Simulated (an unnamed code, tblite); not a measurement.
# The cluster B5−: which spin state is lowest, part 3 of 4

Aim: set other spin states of the cluster B5− against its singlet, on many levels of theory.

unnamed code, Gaussian basis; as each input shows. Earlier steps stand in the parts before.

## (26) Quintet, first pass, PBE0-D4/def2-SVP

in.yaml

```yaml
crystal:
  periodic: [false, false, false]
  atoms:
    - {symbol: B, position_ang: [0.556094, 0.948829, -0.085637]}
    - {symbol: B, position_ang: [-1.481764, -0.958013, 0.101986]}
    - {symbol: B, position_ang: [1.822930, 0.053124, -0.035021]}
    - {symbol: B, position_ang: [-1.028630, 0.600497, -0.030892]}
    - {symbol: B, position_ang: [0.131379, -0.644417, 0.049575]}
basis:
  gaussian: {orbitals: def2-SVP, initial_orbitals: start.molden}
total_charge: -1
magnetization: {spin_polarized: true, initial_magnetization: 4}
hamiltonian: {xc: pbe0, dispersion: d4}
output: {orbitals: {seedname: orbitals}}
```

Command:

```sh
$ dft run in.yaml --threads 4 --pin off --events-out ev --progress --plain --max-ram 3916MiB
```

Log (excerpt; [...] marks lines left out):

```text
Functional definition: PBE0
  name "PBE0"
  cite "Adamo & Barone, J. Chem. Phys. 110, 6158 (1999) doi:10.1063/1.478522"
  cite "Perdew, Burke & Ernzerhof, Phys. Rev. Lett. 77, 3865 (1996) doi:10.1103/PhysRevLett.77.3865"
  parent pbe
[...]
770 factors; their error is unknown
[...]
mean field -3366.60414170 eV, -123.7204202412 hartree, gradient 1.8e-5 eV, S^2 6.047322; 3 other end points of the search recorded, 0 dependent functions left out
reference -3366.60416625 eV, -123.7204211434 hartree; 15, 11 occupied and 55, 59 virtual orbitals, 770 factors
Total energy: -3366.73185911 eV, -123.7251137694 hartree
```

Run time: 0.65 s. Hardware: 4 threads of AMD EPYC 9R45, shared host.

Report: HOMO -0.35 eV, LUMO 0.97 eV (over both spins); ⟨S²⟩ 6.047 (pure: 6.00).

## (27) Quintet, GFN1-xTB

Tight binding, by tblite at 300 K electronic temperature and without a spin-polarisation term:

```python
tblite.interface.Calculator('GFN1-xTB', numbers, positions, charge=-1, uhf=4).singlepoint()
```

Energy -188.7511 eV.

## (28) Quintet, GFN2-xTB

Tight binding, by tblite at 300 K electronic temperature and without a spin-polarisation term:

```python
tblite.interface.Calculator('GFN2-xTB', numbers, positions, charge=-1, uhf=4).singlepoint()
```

Energy -156.7881 eV.

## (29) Quintet, PBE0-D4/def2-TZVPD

in.yaml, as its differences from that of step 26:

```diff
@@ -9,3 +9,3 @@
 basis:
-  gaussian: {orbitals: def2-SVP, initial_orbitals: start.molden}
+  gaussian: {orbitals: def2-TZVPD, initial_orbitals: start.molden}
 total_charge: -1
@@ -13,2 +13,3 @@
 hamiltonian: {xc: pbe0, dispersion: d4}
+scf: {omitted_lower_state_checks: [starts]}
 output: {orbitals: {seedname: orbitals}}
```

Same command.

Log (excerpt; [...] marks lines left out):

```text
Functional definition: PBE0
  name "PBE0"
  cite "Adamo & Barone, J. Chem. Phys. 110, 6158 (1999) doi:10.1063/1.478522"
  cite "Perdew, Burke & Ernzerhof, Phys. Rev. Lett. 77, 3865 (1996) doi:10.1103/PhysRevLett.77.3865"
  parent pbe
[...]
825 factors; their error is unknown
[...]
mean field -3370.11647407 eV, -123.8494960749 hartree, gradient 1.2e-5 eV, S^2 6.047212; 0 other end points of the search recorded, 0 dependent functions left out
reference -3370.11650844 eV, -123.8494973383 hartree; 15, 11 occupied and 170, 174 virtual orbitals, 825 factors
Total energy: -3370.24420130 eV, -123.8541899642 hartree
Checks for a lower state left out: starts
```

It took 1.3 s on 4 threads of AMD EPYC 9R45, shared host.

Report: HOMO -0.52 eV, LUMO 0.75 eV (over both spins); ⟨S²⟩ 6.047 (pure: 6.00).

## (30) Quintet, PBE-D4/def2-TZVPD

in.yaml, as its differences from that of step 29:

```diff
@@ -12,3 +12,3 @@
 magnetization: {spin_polarized: true, initial_magnetization: 4}
-hamiltonian: {xc: pbe0, dispersion: d4}
+hamiltonian: {xc: pbe, dispersion: d4}
 scf: {omitted_lower_state_checks: [starts]}
```

The command is unchanged.

Log (excerpt; [...] marks lines left out):

```text
Functional definition: PBE
  name "PBE"
  cite "Perdew, Burke & Ernzerhof, Phys. Rev. Lett. 77, 3865 (1996) doi:10.1103/PhysRevLett.77.3865"
  parent pbe
[...]
825 factors; their error is unknown
[...]
mean field -3369.63216834 eV, -123.8316981677 hartree, gradient 1.1e-5 eV, S^2 6.025137; 0 other end points of the search recorded, 0 dependent functions left out
reference -3369.63221462 eV, -123.8316998685 hartree; 15, 11 occupied and 170, 174 virtual orbitals, 825 factors
Total energy: -3369.78520631 eV, -123.8373222096 hartree
Checks for a lower state left out: starts
```

It took 1.1 s on 4 threads of AMD EPYC 9R45, shared host.

HOMO 0.28 eV, LUMO -0.18 eV (over both spins; with the spin held, an empty level of the minority spin lies below the top filled one); ⟨S²⟩ 6.025 (pure: 6.00). Doubts: highest occupied level lies above zero.

## (31) Quintet, r2SCAN-D4/def2-TZVPD

in.yaml, as its differences from that of step 30:

```diff
@@ -12,3 +12,3 @@
 magnetization: {spin_polarized: true, initial_magnetization: 4}
-hamiltonian: {xc: pbe, dispersion: d4}
+hamiltonian: {xc: r2scan, dispersion: d4}
 scf: {omitted_lower_state_checks: [starts]}
```

The command is unchanged.

Log (excerpt; [...] marks lines left out):

```text
Functional definition: r2SCAN
  name "r2SCAN"
  cite "Furness, Kaplan, Ning, Perdew & Sun, J. Phys. Chem. Lett. 11, 8208 (2020) doi:10.1021/acs.jpclett.0c02405"
  cite "Furness, Kaplan, Ning, Perdew & Sun, J. Phys. Chem. Lett. 11, 9248 (2020) doi:10.1021/acs.jpclett.0c03077"
  parent r2scan
[...]
825 factors; their error is unknown
[...]
mean field -3373.08557704 eV, -123.9586085969 hartree, gradient 2.0e-5 eV, S^2 6.057152; 0 other end points of the search recorded, 0 dependent functions left out
reference -3373.08560241 eV, -123.9586095290 hartree; 15, 11 occupied and 170, 174 virtual orbitals, 825 factors
Total energy: -3373.11770911 eV, -123.9597894286 hartree
Checks for a lower state left out: starts
```

It took 1.7 s on 4 threads of AMD EPYC 9R45, shared host.

Report: HOMO 0.07 eV, LUMO 0.25 eV (over both spins); ⟨S²⟩ 6.057 (pure: 6.00). Doubts: highest occupied level lies above zero.

## (32) Quintet, CAM-B3LYP-D4/def2-TZVPD

in.yaml, as its differences from that of step 31:

```diff
@@ -12,3 +12,3 @@
 magnetization: {spin_polarized: true, initial_magnetization: 4}
-hamiltonian: {xc: r2scan, dispersion: d4}
+hamiltonian: {xc: {name: CAM-B3LYP}, dispersion: d4}
 scf: {omitted_lower_state_checks: [starts]}
```

The command is unchanged.

Log (excerpt; [...] marks lines left out):

```text
Functional definition: CAM-B3LYP
  name "CAM-B3LYP"
  cite "Yanai, Tew & Handy, Chem. Phys. Lett. 393, 51 (2004) doi:10.1016/j.cplett.2004.06.011"
  cite "Iikura, Tsuneda, Yanai & Hirao, J. Chem. Phys. 115, 3540 (2001) doi:10.1063/1.1383587"
  cite "Becke, Phys. Rev. A 38, 3098 (1988) doi:10.1103/PhysRevA.38.3098"
  cite "Lee, Yang & Parr, Phys. Rev. B 37, 785 (1988) doi:10.1103/PhysRevB.37.785"
[...]
825 factors; their error is unknown
305 factors; integrals over basis functions are off by at most 2.8e-5 eV
[...]
mean field -3371.64868719 eV, -123.9058038687 hartree, gradient 1.5e-5 eV, S^2 6.049654; 0 other end points of the search recorded, 0 dependent functions left out
reference -3371.64879064 eV, -123.9058076705 hartree; 15, 11 occupied and 170, 174 virtual orbitals, 825 factors
Total energy: -3371.77959191 eV, -123.9106145283 hartree
Checks for a lower state left out: starts
```

Run time: 2.4 s. Hardware: 4 threads of AMD EPYC 9R45, shared host; peak memory 0.59 GiB.

HOMO -1.46 eV, LUMO 1.63 eV (over both spins); ⟨S²⟩ 6.050 (pure: 6.00).

## (33) Quintet, revPBE-D4/def2-TZVPD

in.yaml, as its differences from that of step 32:

```diff
@@ -12,3 +12,3 @@
 magnetization: {spin_polarized: true, initial_magnetization: 4}
-hamiltonian: {xc: {name: CAM-B3LYP}, dispersion: d4}
+hamiltonian: {xc: {name: revPBE}, dispersion: d4}
 scf: {omitted_lower_state_checks: [starts]}
```

The command is unchanged.

Log (excerpt; [...] marks lines left out):

```text
Functional definition: revPBE
  name "revPBE"
  cite "Zhang & Yang, Phys. Rev. Lett. 80, 890 (1998) doi:10.1103/PhysRevLett.80.890"
  cite "Perdew, Burke & Ernzerhof, Phys. Rev. Lett. 77, 3865 (1996) doi:10.1103/PhysRevLett.77.3865"
[...]
825 factors; their error is unknown
[...]
mean field -3374.36911569 eV, -124.0057777722 hartree, gradient 2.0e-5 eV, S^2 6.027726; 0 other end points of the search recorded, 0 dependent functions left out
reference -3374.36917300 eV, -124.0057798783 hartree; 15, 11 occupied and 170, 174 virtual orbitals, 825 factors
Total energy: -3374.81506284 eV, -124.0221660275 hartree
Checks for a lower state left out: starts
```

It took 1.1 s on 4 threads of AMD EPYC 9R45, shared host.

From the report: HOMO 0.32 eV, LUMO -0.07 eV (over both spins; with the spin held, an empty level of the minority spin lies below the top filled one); ⟨S²⟩ 6.028 (pure: 6.00). Doubts: highest occupied level lies above zero.

## (34) Quintet, PBE-QIDH/def2-TZVPD

in.yaml, as its differences from that of step 33:

```diff
@@ -12,4 +12,3 @@
 magnetization: {spin_polarized: true, initial_magnetization: 4}
-hamiltonian: {xc: {name: revPBE}, dispersion: d4}
+hamiltonian: {xc: {name: PBE-QIDH}}
 scf: {omitted_lower_state_checks: [starts]}
-output: {orbitals: {seedname: orbitals}}
```

Launched as before.

Log (excerpt; [...] marks lines left out):

```text
Functional definition: PBE-QIDH
  name "PBE-QIDH"
  cite "Brémond, Sancho-García, Pérez-Jiménez & Adamo, J. Chem. Phys. 141, 031101 (2014) doi:10.1063/1.4890314"
  cite "Perdew, Burke & Ernzerhof, Phys. Rev. Lett. 77, 3865 (1996) doi:10.1103/PhysRevLett.77.3865"
[...]
1133 factors; integrals over basis functions are off by at most 8.1e-4 eV
[...]
mean field -3364.53664671 eV, -123.6444412019 hartree, gradient 2.6e-6 eV, S^2 6.120750; 0 other end points of the search recorded, 0 dependent functions left out
5 core orbitals not correlated: weight in the atoms' cores, before any rotation towards them, 1.000 or more for the frozen orbitals, at most 0.000 for the correlated occupied ones
reference -3364.53666048 eV, -123.6444417078 hartree; 10, 6 occupied and 170, 174 virtual orbitals, 1133 factors
second order -13.43324835 eV of doubles, -0.00000000 eV of singles
Total energy: -3369.01440993 eV, -123.8089959650 hartree
Checks for a lower state left out: starts
```

Wall time 1.9 s (4 threads of AMD EPYC 9R45, shared host).

⟨S²⟩ 6.121 (pure: 6.00).

## (35) Quintet, HSE06-D4/def2-TZVPD

in.yaml, as its differences from that of step 34:

```diff
@@ -12,3 +12,4 @@
 magnetization: {spin_polarized: true, initial_magnetization: 4}
-hamiltonian: {xc: {name: PBE-QIDH}}
+hamiltonian: {xc: hse06, dispersion: d4}
 scf: {omitted_lower_state_checks: [starts]}
+output: {orbitals: {seedname: orbitals}}
```

The command is unchanged.

Log (excerpt; [...] marks lines left out):

```text
Functional definition: HSE06
  name "HSE06"
  cite "Heyd, Scuseria & Ernzerhof, J. Chem. Phys. 118, 8207 (2003) doi:10.1063/1.1564060"
  cite "Krukau, Vydrov, Izmaylov & Scuseria, J. Chem. Phys. 125, 224106 (2006) doi:10.1063/1.2404663"
  cite "Heyd & Scuseria, J. Chem. Phys. 120, 7274 (2004) doi:10.1063/1.1668634"
  cite "Ernzerhof & Perdew, J. Chem. Phys. 109, 3313 (1998) doi:10.1063/1.476928"
[...]
825 factors; their error is unknown
102 factors; integrals over basis functions are off by at most 2.3e-6 eV
[...]
mean field -3369.87809575 eV, -123.8407358333 hartree, gradient 8.1e-6 eV, S^2 6.045587; 0 other end points of the search recorded, 0 dependent functions left out
reference -3369.87814144 eV, -123.8407375125 hartree; 15, 11 occupied and 170, 174 virtual orbitals, 825 factors
Total energy: -3369.99781929 eV, -123.8451355924 hartree
Checks for a lower state left out: starts
```

Wall time 1.5 s (4 threads of AMD EPYC 9R45, shared host).

From the report: HOMO -0.14 eV, LUMO 0.37 eV (over both spins); ⟨S²⟩ 6.046 (pure: 6.00).

## (36) Quintet, ωB97M-V/def2-TZVPD

in.yaml, as its differences from that of step 35:

```diff
@@ -12,3 +12,3 @@
 magnetization: {spin_polarized: true, initial_magnetization: 4}
-hamiltonian: {xc: hse06, dispersion: d4}
+hamiltonian: {xc: {name: wB97M-V}}
 scf: {omitted_lower_state_checks: [starts]}
```

The command is unchanged.

Log (excerpt; [...] marks lines left out):

```text
Functional definition: wB97M-V
  name "wB97M-V"
  cite "Mardirossian & Head-Gordon, J. Chem. Phys. 144, 214110 (2016) doi:10.1063/1.4952647"
  cite "Becke, J. Chem. Phys. 107, 8554 (1997) doi:10.1063/1.475007"
  cite "Vydrov & Van Voorhis, J. Chem. Phys. 133, 244103 (2010) doi:10.1063/1.3521275"
  # Of w^i u^j: cxij and so on, Table III.
[...]
  gx(w, u) = 1 - cx + cx01*u + cx10*w
[...]
825 factors; their error is unknown
305 factors; integrals over basis functions are off by at most 2.9e-5 eV
[...]
mean field -3372.94404840 eV, -123.9534075152 hartree, gradient 1.9e-5 eV, S^2 6.041309; 0 other end points of the search recorded, 0 dependent functions left out
reference -3372.94409654 eV, -123.9534092842 hartree; 15, 11 occupied and 170, 174 virtual orbitals, 825 factors
Total energy: -3372.94409654 eV, -123.9534092842 hartree
Checks for a lower state left out: starts
```

It took 6.5 s on 4 threads of AMD EPYC 9R45, shared host; peak memory 0.74 GiB.

HOMO -2.26 eV, LUMO 2.28 eV (over both spins); ⟨S²⟩ 6.041 (pure: 6.00).

## (37) Quintet, PBE+5HF/def2-TZVPD

in.yaml, as its differences from that of step 36:

```diff
@@ -12,3 +12,3 @@
 magnetization: {spin_polarized: true, initial_magnetization: 4}
-hamiltonian: {xc: {name: wB97M-V}}
+hamiltonian: {xc: {text: "exchange = 0.95*pbe_x + 0.05*exact_x\ncorrelation = pbe_c"}}
 scf: {omitted_lower_state_checks: [starts]}
```

Launched as before.

Log (excerpt; [...] marks lines left out):

```text
Functional definition: unnamed
[...]
825 factors; their error is unknown
[...]
mean field -3369.71604546 eV, -123.8347805951 hartree, gradient 1.6e-5 eV, S^2 6.029050; 0 other end points of the search recorded, 0 dependent functions left out
reference -3369.71608942 eV, -123.8347822105 hartree; 15, 11 occupied and 170, 174 virtual orbitals, 825 factors
Total energy: -3369.71608942 eV, -123.8347822105 hartree
Checks for a lower state left out: starts
```

Run time: 1.2 s. Hardware: 4 threads of AMD EPYC 9R45, shared host.

From the report: HOMO 0.11 eV, LUMO 0.01 eV (over both spins; with the spin held, an empty level of the minority spin lies below the top filled one); ⟨S²⟩ 6.029 (pure: 6.00). Doubts: highest occupied level lies above zero.

## (38) Quintet, PBE+10HF/def2-TZVPD

in.yaml, as its differences from that of step 37:

```diff
@@ -12,3 +12,3 @@
 magnetization: {spin_polarized: true, initial_magnetization: 4}
-hamiltonian: {xc: {text: "exchange = 0.95*pbe_x + 0.05*exact_x\ncorrelation = pbe_c"}}
+hamiltonian: {xc: {text: "exchange = 0.90*pbe_x + 0.10*exact_x\ncorrelation = pbe_c"}}
 scf: {omitted_lower_state_checks: [starts]}
```

The command is unchanged.

Log (excerpt; [...] marks lines left out):

```text
Functional definition: unnamed
[...]
825 factors; their error is unknown
[...]
mean field -3369.80661297 eV, -123.8381088897 hartree, gradient 2.7e-5 eV, S^2 6.033223; 0 other end points of the search recorded, 0 dependent functions left out
reference -3369.80665455 eV, -123.8381104178 hartree; 15, 11 occupied and 170, 174 virtual orbitals, 825 factors
Total energy: -3369.80665455 eV, -123.8381104178 hartree
Checks for a lower state left out: starts
```

Run time: 1.2 s. Hardware: 4 threads of AMD EPYC 9R45, shared host.

Report: HOMO -0.05 eV, LUMO 0.19 eV (over both spins); ⟨S²⟩ 6.033 (pure: 6.00).

## (39) Quintet, PBE+15HF/def2-TZVPD

in.yaml, as its differences from that of step 38:

```diff
@@ -12,3 +12,3 @@
 magnetization: {spin_polarized: true, initial_magnetization: 4}
-hamiltonian: {xc: {text: "exchange = 0.90*pbe_x + 0.10*exact_x\ncorrelation = pbe_c"}}
+hamiltonian: {xc: {text: "exchange = 0.85*pbe_x + 0.15*exact_x\ncorrelation = pbe_c"}}
 scf: {omitted_lower_state_checks: [starts]}
```

Same command.

Log (excerpt; [...] marks lines left out):

```text
Functional definition: unnamed
[...]
825 factors; their error is unknown
[...]
mean field -3369.90366479 eV, -123.8416754781 hartree, gradient 1.6e-5 eV, S^2 6.037647; 0 other end points of the search recorded, 0 dependent functions left out
reference -3369.90370397 eV, -123.8416769180 hartree; 15, 11 occupied and 170, 174 virtual orbitals, 825 factors
Total energy: -3369.90370397 eV, -123.8416769180 hartree
Checks for a lower state left out: starts
```

Run time: 1.2 s. Hardware: 4 threads of AMD EPYC 9R45, shared host.

HOMO -0.20 eV, LUMO 0.38 eV (over both spins); ⟨S²⟩ 6.038 (pure: 6.00).

## (40) Quintet, PBE+35HF/def2-TZVPD

in.yaml, as its differences from that of step 39:

```diff
@@ -12,3 +12,3 @@
 magnetization: {spin_polarized: true, initial_magnetization: 4}
-hamiltonian: {xc: {text: "exchange = 0.85*pbe_x + 0.15*exact_x\ncorrelation = pbe_c"}}
+hamiltonian: {xc: {text: "exchange = 0.65*pbe_x + 0.35*exact_x\ncorrelation = pbe_c"}}
 scf: {omitted_lower_state_checks: [starts]}
```

Same command.

Log (excerpt; [...] marks lines left out):

```text
Functional definition: unnamed
[...]
940 factors; their error is unknown
[...]
mean field -3370.35320633 eV, -123.8581958251 hartree, gradient 3.3e-5 eV, S^2 6.057694; 0 other end points of the search recorded, 0 dependent functions left out
reference -3370.35323598 eV, -123.8581969149 hartree; 15, 11 occupied and 170, 174 virtual orbitals, 940 factors
Total energy: -3370.35323598 eV, -123.8581969149 hartree
Checks for a lower state left out: starts
```

Wall time 1.4 s (4 threads of AMD EPYC 9R45, shared host).

HOMO -0.85 eV, LUMO 1.11 eV (over both spins); ⟨S²⟩ 6.058 (pure: 6.00).

## (41) Quintet, PBE+50HF/def2-TZVPD

in.yaml, as its differences from that of step 40:

```diff
@@ -12,3 +12,3 @@
 magnetization: {spin_polarized: true, initial_magnetization: 4}
-hamiltonian: {xc: {text: "exchange = 0.65*pbe_x + 0.35*exact_x\ncorrelation = pbe_c"}}
+hamiltonian: {xc: {text: "exchange = 0.50*pbe_x + 0.50*exact_x\ncorrelation = pbe_c"}}
 scf: {omitted_lower_state_checks: [starts]}
```

Launched as before.

Log (excerpt; [...] marks lines left out):

```text
Functional definition: unnamed
[...]
1035 factors; their error is unknown
[...]
mean field -3370.75035182 eV, -123.8727906527 hartree, gradient 1.1e-5 eV, S^2 6.075056; 0 other end points of the search recorded, 0 dependent functions left out
reference -3370.75037458 eV, -123.8727914892 hartree; 15, 11 occupied and 170, 174 virtual orbitals, 1035 factors
Total energy: -3370.75037458 eV, -123.8727914892 hartree
Checks for a lower state left out: starts
```

It took 2.1 s on 4 threads of AMD EPYC 9R45, shared host; peak memory 0.56 GiB.

HOMO -1.35 eV, LUMO 1.65 eV (over both spins); ⟨S²⟩ 6.075 (pure: 6.00).

[end of part 3 of 4]
